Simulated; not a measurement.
# Molecular dynamics of KZnPO$_{4}$

Input:

```yaml
accuracy: low
crystal:
  lattice:
    - [8.8114839995, 0.0, 0.0]
    - [0.0, 9.264507248, 0.0]
    - [0.0, 0.0, 5.44989775]
  atoms:
    - { symbol: K, position: [1.06810388, 0.80269454, 0.61076802] }
    - { symbol: K, position: [0.54850696, 0.67333115, 0.56690493] }
    - { symbol: K, position: [0.05284448, 0.26056965, -0.04201418] }
    - { symbol: K, position: [0.47294667, 0.2186227, 0.05547668] }
    - { symbol: Zn, position: [0.39222633, 0.05141734, 0.54311265] }
    - { symbol: Zn, position: [0.24675616, 0.54681629, 0.05903305] }
    - { symbol: Zn, position: [0.86131589, 0.43038285, 0.48862193] }
    - { symbol: Zn, position: [0.70955112, 0.94463111, 0.00367831] }
    - { symbol: P, position: [0.74863733, 0.10868137, 0.4594539] }
    - { symbol: P, position: [0.33153329, 0.89704848, 0.04103493] }
    - { symbol: P, position: [0.8680655, 0.62165235, 0.01885994] }
    - { symbol: P, position: [0.25824154, 0.39476433, 0.54727914] }
    - { symbol: O, position: [0.2119818, -0.02801911, 0.86010965] }
    - { symbol: O, position: [0.81832948, 0.99762983, 0.31459046] }
    - { symbol: O, position: [0.35074021, 0.50821125, 0.38061631] }
    - { symbol: O, position: [0.83088306, 0.5225933, 0.81323433] }
    - { symbol: O, position: [0.58155134, 0.09548339, 0.45432571] }
    - { symbol: O, position: [0.4945414, 0.98589813, -0.05159102] }
    - { symbol: O, position: [1.04347999, 0.65975544, 0.02350028] }
    - { symbol: O, position: [0.08307952, 0.42775894, 0.50522387] }
    - { symbol: O, position: [0.77312299, 0.25282535, 0.30976414] }
    - { symbol: O, position: [0.34704552, 0.73660265, 0.99378503] }
    - { symbol: O, position: [0.76746416, 0.75325621, 0.95759112] }
    - { symbol: O, position: [0.25922645, 0.24303977, 0.45624012] }
    - { symbol: O, position: [0.80121229, 0.58828842, 0.28958791] }
    - { symbol: O, position: [0.34393323, 0.39808053, 0.82078367] }
    - { symbol: O, position: [0.79949192, 0.14455896, 0.73368283] }
    - { symbol: O, position: [0.33695852, 0.90585956, 0.32817156] }
basis:
  ecutwfc: 420.0
kpoints:
  mp_grid: { grid: [1, 1, 2] }
hamiltonian:
  xc: pbe
scf:
  occupations: { method: fermi_dirac, width: 0.05 }
  lower_state_search: "off"
md:
  timestep: 1.5
  n_steps: 190
  ensemble: nvt_langevin
  temperature: 2400.0
  initial_velocities: maxwell_boltzmann
  seed: 834536
  friction: 0.005
```

Command:

```bash
$ dft run input.yaml --threads 1 --pin off --max-ram 3072MiB --backend cpu --events-out ev --progress --plain --runs-dir out
```

It goes on from the last frame of an earlier run, with new velocities.

Output, in part (step lines):

```
md step     0: t =     0.00 fs  T =  2314.3 K  F+E_penalty+E_count = -31542.11651852 eV  E_kin = 8.376048 eV  (10 SCF iters)
md step     1: t =     1.50 fs  T =  2293.8 K  F+E_penalty+E_count = -31542.22105668 eV  E_kin = 8.301807 eV  (10 SCF iters)
md step     2: t =     3.00 fs  T =  2338.1 K  F+E_penalty+E_count = -31542.29489848 eV  E_kin = 8.462095 eV  (11 SCF iters)
md step     3: t =     4.50 fs  T =  2321.0 K  F+E_penalty+E_count = -31542.33915385 eV  E_kin = 8.400292 eV  (10 SCF iters)
md step     4: t =     6.00 fs  T =  2403.6 K  F+E_penalty+E_count = -31542.34290361 eV  E_kin = 8.699199 eV  (10 SCF iters)
md step     5: t =     7.50 fs  T =  2358.6 K  F+E_penalty+E_count = -31542.32392761 eV  E_kin = 8.536509 eV  (8 SCF iters)
md step     6: t =     9.00 fs  T =  2251.3 K  F+E_penalty+E_count = -31542.30768789 eV  E_kin = 8.148178 eV  (8 SCF iters)
md step     7: t =    10.50 fs  T =  2242.4 K  F+E_penalty+E_count = -31542.28598472 eV  E_kin = 8.115960 eV  (8 SCF iters)
[... lines left out ...]
md step   190: t =   285.00 fs  T =  2286.4 K  F+E_penalty+E_count = -31538.81686096 eV  E_kin = 8.275009 eV  (11 SCF iters)
```

The steps, from the saved trajectory:

```tsv
time (fs)	T (K)	potential energy less start (eV)
0.0	2314	0.000
9.0	2251	-0.191
18.0	2197	-0.142
27.0	1926	0.479
36.0	1818	0.680
45.0	2120	0.067
54.0	1981	0.144
63.0	1993	0.603
72.0	1941	1.688
81.0	2031	0.982
90.0	2175	1.329
99.0	2347	1.277
108.0	2300	1.707
117.0	2036	2.871
126.0	2082	2.423
135.0	2653	1.540
144.0	2455	2.177
153.0	1844	4.162
162.0	2093	3.279
171.0	2183	3.707
180.0	2742	2.526
189.0	2707	3.372
198.0	2554	3.958
207.0	2546	3.987
216.0	2809	2.763
225.0	2407	2.867
234.0	2154	3.665
243.0	2488	2.583
252.0	2905	1.697
261.0	2844	0.944
270.0	2783	1.403
279.0	2733	1.642
```

All steps were run. A run of 0.28 ps of so small a system gives no equilibrium averages. Limits of this set-up: coarse k mesh, low accuracy level.

Mean squared displacements from the first frame to the last, about the centre of mass: K 0.61 Å², Zn 0.22 Å², P 0.31 Å², O 0.85 Å².

Last frame:

```xyz
28
Lattice="8.8115 0.0000 0.0000 0.0000 9.2645 0.0000 0.0000 0.0000 5.4499" Properties=species:S:1:pos:R:3
K 9.464 7.599 2.282
K 5.107 6.652 2.608
K 0.870 1.825 0.185
K 5.193 2.433 -0.183
Zn 3.658 1.128 2.783
Zn 2.419 5.955 -0.181
Zn 8.101 3.904 2.375
Zn 6.619 8.730 -0.209
P 7.147 0.755 2.753
P 3.457 8.915 0.360
P 7.857 5.943 -0.242
P 2.643 4.185 2.201
O 3.420 1.013 4.891
O 7.471 9.131 1.482
O 3.568 5.235 1.318
O 7.503 4.850 3.975
O 5.493 0.797 2.672
O 4.872 8.094 0.157
O 9.260 6.252 0.143
O 1.151 3.839 2.140
O 7.818 1.920 2.064
O 2.343 7.920 5.267
O 7.009 6.889 4.366
O 3.292 2.973 1.635
O 7.507 5.661 1.220
O 2.667 4.514 3.911
O 7.571 0.804 4.218
O 2.545 9.189 1.680
```

The run took 20 min on 1 thread of Arm Neoverse V2 (shared host), peak memory 0.78 GiB.
